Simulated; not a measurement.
# Ti2CS: which structure is lowest

Which of 2 starting structures gives the lowest energy for Ti2CS? Each is relaxed alike.

The COD entry's cell or inner coordinates are ideal or old and differ from later refinements, so a difference from it is no clean test against experiment.

Computed with an electronic-structure code (DFT PBE, scalar-relativistic, plane waves, PAW, unless a step's input says otherwise).

### Step 1. The system as given

The structure is hexagonal, space group P6_3/mmc (No. 194). Conventional cell: a = 3.210 Å, b = 3.210 Å, c = 11.200 Å, α = 90.00°, β = 90.00°, γ = 120.00°. Ti (site symmetry 3m) is surrounded by 3 C at 2.16 Å and 3 S at 2.51 Å. C (site symmetry -3m) is surrounded by 6 Ti at 2.16 Å. Around S (site symmetry -6m2) lie 6 Ti at 2.51 Å.

Coordinates:

```
Ti C S
1.0
     3.21000    0.00000    0.00000
    -1.60500    2.77994    0.00000
     0.00000    0.00000   11.20000
Ti C S
4 2 2
Direct
  0.33333 0.66667 0.09900
  0.66667 0.33333 0.59900
  0.33333 0.66667 0.40100
  0.66667 0.33333 0.90100
  0.00000 0.00000 0.00000
  0.00000 0.00000 0.50000
  0.66667 0.33333 0.25000
  0.33333 0.66667 0.75000
```

This is candidate A: structure reported for this formula (P6_3/mmc, No. 194).

### Step 2. A first look at the start (candidate A)

input.yaml reads:

```yaml
crystal:
  lattice:
    - [3.2099993305, 0.0, 0.0]
    - [-1.6049996652, 2.7799409663, 0.0]
    - [0.0, 0.0, 11.2]
  atoms:
    - { symbol: Ti, position: [0.3333333333, 0.6666666667, 0.099], spin: 1.0 }
    - { symbol: Ti, position: [0.6666666667, 0.3333333333, 0.599], spin: 1.0 }
    - { symbol: Ti, position: [0.3333333333, 0.6666666667, 0.401], spin: 1.0 }
    - { symbol: Ti, position: [0.6666666667, 0.3333333333, 0.901], spin: 1.0 }
    - { symbol: C, position: [0.0, 0.0, 0.0] }
    - { symbol: C, position: [0.0, 0.0, 0.5] }
    - { symbol: S, position: [0.6666666667, 0.3333333333, 0.25] }
    - { symbol: S, position: [0.3333333333, 0.6666666667, 0.75] }
basis:
  ecutwfc: 420
kpoints:
  mp_grid: { grid: [6, 6, 2] }
hamiltonian:
  xc: pbe
scf:
  occupations: { method: gaussian, width: 0.1 }
  lower_state_search: "off"
output:
  forces: true
  stress: true
  eigenvalues: true
  populations: true
magnetization:
  spin_polarized: true
```

Launch:

```console
> dft run input.yaml --threads 1 --pin off --max-ram 2560MiB --backend cpu --events-out ev --progress --plain --runs-dir out
```

The log of the run (excerpt; [...] marks lines left out):

```text
[...]
SCF converged after 15 iterations
Magnetization: 0.0000 μB (34.0000 up, 34.0000 down)
Absolute magnetization: 0.0000 μB (∫|ρ↑−ρ↓|, with the PAW one-centre terms)
Spin contamination: 0.0000 ħ² per cell (⟨S²⟩ above its minimum at these occupations)
[...]
Free energy (F): -12314.897755 eV
[...]
E sigma→0 (E₀):  -12314.893994 eV
Entropy (-TS):   -0.007521 eV (-0.940 meV/atom)
Fermi energy:    14.224346 eV
[...]
--- Forces (eV/Å), atoms counted from 1 ---
  atom   1  Ti    -0.00000000     0.00000000     0.01970710
  atom   2  Ti     0.00000000    -0.00000000     0.01970710
  atom   3  Ti    -0.00000000     0.00000000    -0.01970710
[...]
  atom   7  S      0.00000000    -0.00000000     0.00000000
  atom   8  S     -0.00000000     0.00000000    -0.00000000
[...]
--- Stress (GPa, compression-positive) ---
       -0.470399      -0.000000       0.000000
       -0.000000      -0.470399      -0.000000
        0.000000      -0.000000       1.775189
  P = ⅓ Tr σ = 0.2781 GPa (2.781 kbar)
--- Band table (eV; the first three rows and the last of 28) ---
[...]
--- Löwdin populations: 8 sites ---
  site symbol       q [e]    m [muB]
     0     Ti     11.3240     0.0000
     1     Ti     11.3240     0.0000
     2     Ti     11.3240     0.0000
     3     Ti     11.3240     0.0000
     4      C      4.8545     0.0000
     5      C      4.8545     0.0000
     6      S      6.3134    -0.0000
     7      S      6.3134    -0.0000
  spilling = 0.005416 (of n_electrons = 68.000000)
```

It took 14 s on 1 thread of Arm Neoverse V1, shared host; peak memory 0.42 GiB.

By site:

```tsv
atom	Löwdin electrons
Ti1	11.32
Ti2	11.32
Ti3	11.32
Ti4	11.32
C5	4.85
C6	4.85
S7	6.31
S8	6.31
```

The Löwdin counts miss 0.37 of the 68 electrons, which the atomic orbitals do not span, so they are no charges.

Read-out: pressure 0.3 GPa, largest force 0.02 eV/Å, gap on this mesh none (metal). The gap decides the next run's mesh: 12×12×4 points.

### Step 3. Relaxing cell and atoms (candidate A)

input.yaml reads:

```yaml
crystal:
  lattice:
    - [3.2099993305, 0.0, 0.0]
    - [-1.6049996652, 2.7799409663, 0.0]
    - [0.0, 0.0, 11.2]
  atoms:
    - { symbol: Ti, position: [0.3333333333, 0.6666666667, 0.099] }
    - { symbol: Ti, position: [0.6666666667, 0.3333333333, 0.599] }
    - { symbol: Ti, position: [0.3333333333, 0.6666666667, 0.401] }
    - { symbol: Ti, position: [0.6666666667, 0.3333333333, 0.901] }
    - { symbol: C, position: [0.0, 0.0, 0.0] }
    - { symbol: C, position: [0.0, 0.0, 0.5] }
    - { symbol: S, position: [0.6666666667, 0.3333333333, 0.25] }
    - { symbol: S, position: [0.3333333333, 0.6666666667, 0.75] }
basis:
  ecutwfc: 420
kpoints:
  mp_grid: { grid: [12, 12, 4] }
hamiltonian:
  xc: pbe
scf:
  occupations: { method: gaussian, width: 0.1 }
output:
  forces: true
  stress: true
  eigenvalues: true
relax:
  adjacent_minimum: "off"
  f_tol: 0.01
  max_steps: 80
  cell: { stress_tol: 0.05 }
```

Launch:

```console
> dft run input.yaml --threads 1 --pin off --max-ram 2560MiB --backend cpu --events-out ev --progress --plain --runs-dir out
```

The log of the run:

```text
Warning: RAYON_NUM_THREADS=1 ignored (pool sized by the plan → 1); use --threads N
Engine: dft, aarch64-unknown-linux-gnu
Pseudopotentials: kind: paw
Pseudopotential: Ti, paw, valence charge 12, recommended cutoff 420 eV (normal), Ti.paw
Pseudopotential: C, paw, valence charge 4, recommended cutoff 420 eV (normal), C.paw
Pseudopotential: S, paw, valence charge 6, recommended cutoff 420 eV (normal), S.paw
Functional definition: PBE
  parameter kappa = 0.804
  parameter beta = 0.06672455060314922
  exchange = pbe_x(kappa = kappa, mu = beta*pi^2/3)
  correlation = pbe_c(beta = beta)
Crystal: 8 atoms, lattice volume = 99.944 Å³
Basis set: ecut = 420 eV, 1993 PW (Γ), exchange–correlation on 48×48×150 points (8 copies of the dense FFT grid, shifted against one another)
Bands: 42, of which v1, the nominal top of the filled ones, is band 34 counted from 1 (33 counted from 0)
Symmetry: 24 space group operations
Space group: P63/mmc (ITA 194), of the structure as read, at distance tolerance 4.6e-5 Å
k-points: 57 of 576
Non-local potential: Ti, projectors of the file, l = 0: 3, l = 1: 2, l = 2: 3, l = 3: 1
Non-local potential: C, projectors of the file, l = 0: 2, l = 1: 2, l = 2: 1
Non-local potential: S, projectors of the file, l = 0: 2, l = 1: 2, l = 2: 2
PAW form: soft (Blöchl's): semilocal exchange-correlation on the pseudo side does not see the compensation charge
PAW one-centre angular grid: Ti, 590 points (default); XC on 64 Gauss nodes
PAW one-centre angular grid: C, 110 points (default); XC on 64 Gauss nodes
PAW one-centre angular grid: S, 110 points (default); XC on 64 Gauss nodes
Initial density: superposition of atomic densities (neutral atoms: chi_scale 0, normalization atom), corrected by the library's trained network
Initial wavefunctions: pseudopotential atomic-orbital guess
Functional: x = pbe(κ = 0.804, μ = 0.2195149727645171), c = pbe(β = 0.06672455060314922)
SCF iter   1: F=—  HF=-12314.858675 eV  |F-HF|=—  |Δ(HF+E_count)|=         —  Δρ=1.84e-3  dr2=2.82e-3  ethr=1.77e-3  ⟨swp⟩=4.9  Hψ=9144  notcnv=0
preconditioner: auto → Kerker (q_TF=auto, 2.559 Å⁻¹)  [metal: Δε(μ)=0.037 eV  Ē_g=7.052 eV  σ=0.100 eV  W_gap=0.21  n_scr=38 (ndim 8)  ℏωp=22.3 eV  f_vac=0.000  D(μ)=2.35/eV (n_scr^D=6)]
SCF iter   2: F=—  HF=-12314.856713 eV  |F-HF|=—  |Δ(HF+E_count)|=   1.96e-3  Δρ=8.82e-4  dr2=4.47e-4  ethr=4.15e-6  ⟨swp⟩=2.3  Hψ=3772  notcnv=0
SCF iter   3: F=—  HF=-12314.857133 eV  |F-HF|=—  |Δ(HF+E_count)|=   4.20e-4  Δρ=2.84e-4  dr2=5.59e-5  ethr=6.57e-7  ⟨swp⟩=2.0  Hψ=3209  notcnv=0
SCF iter   4: F=—  HF=-12314.857173 eV  |F-HF|=—  |Δ(HF+E_count)|=   3.98e-5  Δρ=5.23e-5  dr2=6.21e-6  ethr=8.22e-8  ⟨swp⟩=2.0  Hψ=3296  notcnv=0
SCF iter   5: F=—  HF=-12314.857173 eV  |F-HF|=—  |Δ(HF+E_count)|=   1.63e-7  Δρ=1.63e-5  dr2=7.32e-7  ethr=9.14e-9  ⟨swp⟩=2.1  Hψ=3029  notcnv=0
SCF iter   6: F=-12314.857173 eV  HF=-12314.857173 eV  |F-HF|=2.36e-8  |Δ(HF+E_count)|=   1.31e-7  Δρ=5.34e-6  dr2=4.02e-8  ethr=1.47e-10  ⟨swp⟩=8.7  Hψ=9199  notcnv=0
SCF 1 converged in 6 iterations: F = -12314.857173 eV  dr2 = 4.02e-8
relax step   1: F+E_penalty+E_count = -12314.85717284 eV  Δ(F+E_penalty+E_count) = +0.000e0 eV  max|allowed force component| = 4.963e-2 eV/Å  Δτ_max = 0.0000 Å  P = +0.324 GPa  Ω = 99.944 Å³  (6 SCF iters, dr2 threshold 1.00e-7 eV, accepted)
Crystal: 8 atoms, lattice volume = 99.974 Å³
Basis set: ecut = 420 eV, 1981 PW (Γ), exchange–correlation on 48×48×150 points (8 copies of the dense FFT grid, shifted against one another)
Initial density: handed on by an earlier stage of this run
Initial wavefunctions: those handed on with the density
iter 1 solved again at ethr=7.54e-6 eV; its pass at ethr=3.10e-3 eV (dr2=5.13e-3 eV) is discarded
SCF iter   1: F=—  HF=-12314.856978 eV  |F-HF|=—  |Δ(HF+E_count)|=         —  Δρ=1.44e-3  dr2=5.38e-3  ethr=7.54e-6  ⟨swp⟩=2.2  Hψ=13267  notcnv=0
preconditioner: auto → Kerker (q_TF=auto, 2.559 Å⁻¹)  [metal: Δε(μ)=0.022 eV  Ē_g=7.062 eV  σ=0.100 eV  W_gap=0.12  n_scr=38 (ndim 8)  ℏωp=22.3 eV  f_vac=0.000  D(μ)=2.35/eV (n_scr^D=6)]
SCF iter   2: F=—  HF=-12314.856225 eV  |F-HF|=—  |Δ(HF+E_count)|=   7.53e-4  Δρ=7.96e-4  dr2=2.03e-3  ethr=7.54e-6  ⟨swp⟩=1.5  Hψ=2457  notcnv=0
SCF iter   3: F=—  HF=-12314.855738 eV  |F-HF|=—  |Δ(HF+E_count)|=   4.87e-4  Δρ=2.35e-4  dr2=2.14e-4  ethr=2.98e-6  ⟨swp⟩=2.0  Hψ=3058  notcnv=0
SCF iter   4: F=—  HF=-12314.855690 eV  |F-HF|=—  |Δ(HF+E_count)|=   4.79e-5  Δρ=9.90e-5  dr2=2.00e-5  ethr=3.14e-7  ⟨swp⟩=2.0  Hψ=3201  notcnv=0
SCF iter   5: F=—  HF=-12314.855686 eV  |F-HF|=—  |Δ(HF+E_count)|=   4.06e-6  Δρ=3.59e-5  dr2=1.77e-6  ethr=2.94e-8  ⟨swp⟩=2.0  Hψ=3238  notcnv=0
SCF iter   6: F=-12314.855686 eV  HF=-12314.855686 eV  |F-HF|=3.71e-8  |Δ(HF+E_count)|=   2.78e-7  Δρ=8.43e-6  dr2=9.72e-8  ethr=1.18e-9  ⟨swp⟩=6.2  Hψ=9342  notcnv=0
SCF 2 converged in 6 iterations: F = -12314.855686 eV  dr2 = 9.72e-8
relax step   2: F+E_penalty+E_count = -12314.85568590 eV  Δ(F+E_penalty+E_count) = +1.487e-3 eV  max|allowed force component| = 9.175e-2 eV/Å  Δτ_max = 0.0046 Å  P = -0.048 GPa  Ω = 99.974 Å³  energy of the carried Pulay correction = -2.127e-5 eV  (6 SCF iters, dr2 threshold 8.00e-7 eV, rejected (line search))
Crystal: 8 atoms, lattice volume = 100.028 Å³
Basis set: ecut = 420 eV, 1969 PW (Γ), exchange–correlation on 48×48×150 points (8 copies of the dense FFT grid, shifted against one another)
iter 1 solved again at ethr=2.13e-6 eV; its pass at ethr=3.10e-3 eV (dr2=1.45e-3 eV) is discarded
SCF iter   1: F=—  HF=-12314.860650 eV  |F-HF|=—  |Δ(HF+E_count)|=         —  Δρ=7.64e-4  dr2=1.48e-3  ethr=2.13e-6  ⟨swp⟩=2.2  Hψ=12244  notcnv=0
preconditioner: auto → Kerker (q_TF=auto, 2.558 Å⁻¹)  [metal: Δε(μ)=0.031 eV  Ē_g=7.056 eV  σ=0.100 eV  W_gap=0.17  n_scr=38 (ndim 8)  ℏωp=22.3 eV  f_vac=0.000  D(μ)=2.35/eV (n_scr^D=6)]
SCF iter   2: F=—  HF=-12314.860445 eV  |F-HF|=—  |Δ(HF+E_count)|=   2.04e-4  Δρ=4.25e-4  dr2=5.44e-4  ethr=2.13e-6  ⟨swp⟩=1.5  Hψ=2453  notcnv=0
SCF iter   3: F=—  HF=-12314.860305 eV  |F-HF|=—  |Δ(HF+E_count)|=   1.40e-4  Δρ=1.32e-4  dr2=6.88e-5  ethr=8.00e-7  ⟨swp⟩=2.0  Hψ=3024  notcnv=0
SCF iter   4: F=—  HF=-12314.860288 eV  |F-HF|=—  |Δ(HF+E_count)|=   1.76e-5  Δρ=5.38e-5  dr2=6.22e-6  ethr=1.01e-7  ⟨swp⟩=2.0  Hψ=3233  notcnv=0
SCF iter   5: F=—  HF=-12314.860287 eV  |F-HF|=—  |Δ(HF+E_count)|=   8.26e-7  Δρ=2.23e-5  dr2=5.79e-7  ethr=9.15e-9  ⟨swp⟩=2.0  Hψ=3233  notcnv=0
SCF iter   6: F=—  HF=-12314.860287 eV  |F-HF|=—  |Δ(HF+E_count)|=   1.12e-7  Δρ=5.03e-6  dr2=3.64e-8  ethr=8.52e-10  ⟨swp⟩=2.0  Hψ=3426  notcnv=0
SCF iter   7: F=—  HF=-12314.860287 eV  |F-HF|=—  |Δ(HF+E_count)|=   1.87e-9  Δρ=1.43e-6  dr2=2.17e-9  ethr=5.35e-11  ⟨swp⟩=2.0  Hψ=3429  notcnv=0
SCF iter   8: F=-12314.860287 eV  HF=-12314.860287 eV  |F-HF|=1.46e-11  |Δ(HF+E_count)|=  1.56e-10  Δρ=3.06e-7  dr2=7.11e-11  ethr=1.00e-12  ⟨swp⟩=3.3  Hψ=9639  notcnv=0
SCF 3 converged in 8 iterations: F = -12314.860287 eV  dr2 = 7.11e-11
relax step   3: F+E_penalty+E_count = -12314.86028692 eV  Δ(F+E_penalty+E_count) = -3.114e-3 eV  max|allowed force component| = 6.840e-3 eV/Å  Δτ_max = 0.0016 Å  P = +0.040 GPa  Ω = 100.028 Å³  energy of the carried Pulay correction = -5.901e-5 eV  (8 SCF iters, accepted)
Basis set: ecut = 420 eV, 1969 PW (Γ), exchange–correlation on 48×48×160 points (8 copies of the dense FFT grid, shifted against one another)
Initial wavefunctions: pseudopotential atomic-orbital guess (no wavefunctions were taken with the density)
iter 1 solved again at ethr=1.97e-8 eV; its pass at ethr=3.10e-3 eV (dr2=1.34e-5 eV) is discarded
SCF iter   1: F=—  HF=-12314.860305 eV  |F-HF|=—  |Δ(HF+E_count)|=         —  Δρ=5.65e-5  dr2=7.88e-8  ethr=1.97e-8  ⟨swp⟩=3.9  Hψ=15813  notcnv=0
preconditioner: auto → Kerker (q_TF=auto, 2.558 Å⁻¹)  [metal: Δε(μ)=0.031 eV  Ē_g=7.059 eV  σ=0.100 eV  W_gap=0.17  n_scr=38 (ndim 8)  ℏωp=22.3 eV  f_vac=0.000  D(μ)=2.35/eV (n_scr^D=6)]
SCF iter   2: F=—  HF=-12314.860325 eV  |F-HF|=—  |Δ(HF+E_count)|=   2.06e-5  Δρ=2.87e-5  dr2=2.05e-8  ethr=1.16e-10  ⟨swp⟩=2.0  Hψ=3716  notcnv=0
SCF iter   3: F=—  HF=-12314.860328 eV  |F-HF|=—  |Δ(HF+E_count)|=   3.30e-6  Δρ=8.12e-7  dr2=3.28e-10  ethr=3.02e-11  ⟨swp⟩=2.0  Hψ=3165  notcnv=0
iter 4 did not close the SCF: its close was put off for the readings that it lacked (scf_convergence_deferred on its scf_iter line)
SCF iter   4: F=-12314.860328 eV  HF=-12314.860328 eV  |F-HF|=6.91e-11  |Δ(HF+E_count)|=  5.62e-10  Δρ=2.70e-7  dr2=1.79e-11  ethr=1.00e-12  ⟨swp⟩=2.0  Hψ=2894  notcnv=0
iter 5 did not close the SCF: its close was put off for the readings that it lacked (scf_convergence_deferred on its scf_iter line)
SCF iter   5: F=-12314.860328 eV  HF=-12314.860328 eV  |F-HF|=5.46e-12  |Δ(HF+E_count)|=  6.73e-11  Δρ=9.68e-8  dr2=3.88e-12  ethr=1.00e-12  ⟨swp⟩=1.0  Hψ=2394  notcnv=0
iter 6 did not close the SCF: its close was put off for the readings that it lacked (scf_convergence_deferred on its scf_iter line)
SCF iter   6: F=-12314.860328 eV  HF=-12314.860328 eV  |F-HF|=0.00e0  |Δ(HF+E_count)|=  7.28e-12  Δρ=1.16e-8  dr2=3.16e-13  ethr=1.00e-12  ⟨swp⟩=1.0  Hψ=2394  notcnv=0
iter 7 did not close the SCF: its close was put off for the readings that it lacked (scf_convergence_deferred on its scf_iter line)
SCF iter   7: F=-12314.860328 eV  HF=-12314.860328 eV  |F-HF|=0.00e0  |Δ(HF+E_count)|=  1.82e-12  Δρ=5.38e-9  dr2=4.83e-14  ethr=1.00e-12  ⟨swp⟩=1.0  Hψ=2394  notcnv=0
SCF iter   8: F=-12314.860328 eV  HF=-12314.860328 eV  |F-HF|=5.46e-12  |Δ(HF+E_count)|=  5.46e-12  Δρ=1.95e-9  dr2=2.37e-15  ethr=1.00e-12  ⟨swp⟩=1.2  Hψ=5121  notcnv=0
SCF 4 converged in 8 iterations: F = -12314.860328 eV  dr2 = 2.37e-15
relax step   4: F+E_penalty+E_count = -12314.86032849 eV  Δ(F+E_penalty+E_count) = -4.157e-5 eV  max|allowed force component| = 6.847e-3 eV/Å  Δτ_max = 0.0000 Å  P = +0.041 GPa  Ω = 100.028 Å³  stress off target by 4.88e-2 GPa  SCF on the basis re-selected at this cell (its energy is not comparable with the rows above)  (8 SCF iters)
basis re-selected at this cell: Δ(F+E_penalty+E_count) = -4.157e-5 eV, ΔP = +0.001 GPa vs the last step (what re-selecting the basis moved, of the pressure what is left beyond the Pulay correction that the steps carried, after the strain that the cell walked since its last selection, with what the two solves' SCF thresholds leave and, on support functions, any second-order correction that the steps lacked; it is no measure of the basis error at this ecutwfc). The dense FFT grid was sized anew with the basis: this SCF ran on 24×24×80 points, the steps before it on 24×24×75, so part of this shift can come from that change (see relax.cell in the input reference). This SCF's stress stands 4.88e-2 GPa from its target on what of the cell is left free (relax.cell.stress_tol is 5.00e-2 GPa) and its largest allowed force component is 6.85e-3 eV/Å (relax.f_tol is 1.00e-2 eV/Å): within both
SCF converged after 8 iterations
Free energy (F): -12314.860328 eV
Harris-Foulkes:  -12314.860328 eV  (|F-HF|=5.46e-12)
Internal energy: -12314.848558 eV  (E = F + TS)
E sigma→0 (E₀):  -12314.854443 eV
Entropy (-TS):   -0.011771 eV (-1.471 meV/atom)
Fermi energy:    14.297935 eV
--- Per-component energies (eV) ---
  E_band       = -487.286093
  E_kinetic    = 1491.993520
  E_local      = -3633.045405  (includes V_loc(G=0)·N_el)
  E_nonlocal   = 136.011467
  E_hartree    = 1507.155181
  E_xc         = -689.004963
  E_vxc        = -793.951814  (∫ρ·V_xc dr)
  E_paw        = -5586.750416  (= ΣΔE_a)
  E_vpaw       = -702.604736  (= ΣTr[D̂ρ^β])
  E_aug_tail   = 0.000515  (compensation charges beyond the density's cutoff)
  E_ewald      = -5541.208455
  E_smearing   = -0.011771  (= −TS)
  E_closure    = 0.000000  (closes the sum)
  Σ components = -12314.860328   (vs F -12314.860328, Δ=0.00e0)
--- Forces (eV/Å), atoms counted from 1 ---
  atom   1  Ti     0.00000000    -0.00000000    -0.00684685
  atom   2  Ti    -0.00000000    -0.00000000    -0.00684685
  atom   3  Ti     0.00000000     0.00000000     0.00684685
  atom   4  Ti     0.00000000     0.00000000     0.00684685
  atom   5  C     -0.00000000    -0.00000000     0.00000000
  atom   6  C      0.00000000    -0.00000000     0.00000000
  atom   7  S     -0.00000000    -0.00000000     0.00000000
  atom   8  S      0.00000000    -0.00000000    -0.00000000
  max |Σ_I F_I| component: 8.79e-17 eV/Å
--- Stress (GPa, compression-positive) ---
        0.037694       0.000000       0.000000
        0.000000       0.037694      -0.000000
        0.000000      -0.000000       0.048799
  P = ⅓ Tr σ = 0.0414 GPa (0.414 kbar)
--- Band table (eV; the first three rows and the last of 57) ---
  k-point 0: bands = ["-42.8887", "-42.8850", "-42.8215", "-42.8178", "-19.4060", "-19.3466", "-19.0747", "-19.0359", "-19.0359", "-19.0315", "-19.0315", "-19.0117", "-18.9779", "-18.9779", "-18.9734", "-18.9734", "-1.0058", "-0.8192", "2.7389", "3.4237", "7.1865", "9.4574", "9.6684", "10.6653", "10.6653", "11.2636", "11.2636", "12.0185", "12.0185", "12.4720", "13.7010", "13.7010", "14.0762", "14.2060", "14.2060", "14.3895", "14.3895", "15.1844", "15.1844", "15.3033", "15.7797", "15.7797"]
  k-point 1: bands = ["-42.8882", "-42.8856", "-42.8210", "-42.8183", "-19.3986", "-19.3569", "-19.0639", "-19.0353", "-19.0353", "-19.0322", "-19.0322", "-19.0197", "-18.9772", "-18.9772", "-18.9740", "-18.9740", "-0.9805", "-0.8488", "2.8295", "3.3102", "7.3971", "8.6984", "10.4673", "10.7189", "10.7189", "11.1052", "11.1052", "12.1050", "12.2734", "12.2734", "13.3533", "13.3533", "14.2408", "14.2408", "14.3259", "14.4107", "14.4107", "15.1328", "15.4938", "15.4938", "15.8729", "15.8729"]
  k-point 2: bands = ["-42.8869", "-42.8869", "-42.8196", "-42.8196", "-19.3791", "-19.3791", "-19.0404", "-19.0404", "-19.0338", "-19.0338", "-19.0338", "-19.0338", "-18.9755", "-18.9755", "-18.9755", "-18.9755", "-0.9167", "-0.9167", "3.0589", "3.0589", "7.9477", "7.9477", "10.8748", "10.8748", "10.8748", "10.8748", "11.3435", "11.3435", "12.7834", "12.7834", "12.7834", "12.7834", "14.3301", "14.3301", "14.3301", "14.3301", "14.7586", "14.7586", "16.0740", "16.0740", "16.0740", "16.0740"]
  k-point 56: bands = ["-42.8234", "-42.8234", "-42.8200", "-42.8200", "-19.2879", "-19.2879", "-19.2711", "-19.2711", "-19.2592", "-19.2592", "-19.1021", "-19.1021", "-19.0585", "-19.0585", "-19.0378", "-19.0378", "0.9111", "0.9111", "4.2669", "4.2669", "8.1765", "8.1765", "8.3702", "8.3702", "9.2261", "9.2261", "10.2426", "10.2426", "10.6364", "10.6364", "11.4899", "11.4899", "14.2229", "14.2229", "14.9368", "14.9368", "15.5524", "15.5524", "16.4203", "16.4203", "16.6314", "16.6314"]
--- Relaxed structure (3 steps of the walk, 2 accepted, 1 SCFs on fresh bases) ---
  F+E_penalty+E_count = -12314.86032849 eV   max|allowed force component| = 6.847e-3 eV/Å   (the final SCF, on the basis selected at the relaxed cell)
  cell:  # Å, volume = 100.0278 Å³
    - [3.2028600916293497, -2.8803326968158802e-11, 1.8274011500961776e-19]
    - [-1.6014300457897304, 2.7737582041327733, -9.137005750338566e-20]
    - [6.375980420547725e-19, 0.0, 11.259367334641004]
  atoms:
    - { symbol: Ti, position: [0.3333333333333333, 0.6666666666666667, 0.09914136091940708] }
    - { symbol: Ti, position: [0.6666666666666665, 0.33333333333333337, 0.5991413609194071] }
    - { symbol: Ti, position: [0.3333333333333333, 0.6666666666666667, 0.400858639080593] }
    - { symbol: Ti, position: [0.6666666666666665, 0.33333333333333337, 0.900858639080593] }
    - { symbol: C, position: [-1.3471767753869644e-35, -4.600593570945455e-36, 2.4200941350122796e-21] }
    - { symbol: C, position: [-2.407412430484045e-35, -4.60059357097364e-36, 0.5] }
    - { symbol: S, position: [0.6666666666666665, 0.33333333333333337, 0.25] }
    - { symbol: S, position: [0.3333333333333333, 0.6666666666666667, 0.75] }
```

Wall time 64 s (1 thread of Arm Neoverse V1, shared host); peak memory 0.49 GiB.

Relaxation path:

| step | energy from step 1 (eV/cell) | largest force component (eV/Å) | pressure (GPa) | volume (Å³) |
| --- | --- | --- | --- | --- |
| 1 | 0.0000 | 0.0496 | 0.32 | 99.94 |
| 2 | 0.0015 | 0.0918 | -0.05 | 99.97 |
| 3 | -0.0031 | 0.0068 | 0.04 | 100.03 |
| 4 | -0.0032 | 0.0068 | 0.04 | 100.03 |

Step 1 is the start. Step 4 repeats the geometry before it on a plane-wave basis chosen anew for that cell, so its energy need not be comparable with the rows above. Step 2 was tried and not accepted.

|  | before | after | change |
| --- | --- | --- | --- |
| a (Å) | 3.210 | 3.203 | -0.2 % |
| b (Å) | 3.210 | 3.203 | -0.2 % |
| c (Å) | 11.200 | 11.259 | +0.5 % |
| volume (Å³/atom) | 12.49 | 12.50 | +0.1 % |
| shortest distance (Å) | 2.160 | 2.160 | 0.0 % |
| space group (0.01 Å) | P6_3/mmc | P6_3/mmc | same |

Forces and stress were held to the start's 24 operations: a distortion of lower symmetry was not tested.

(Part 1 of 4 ends here.)
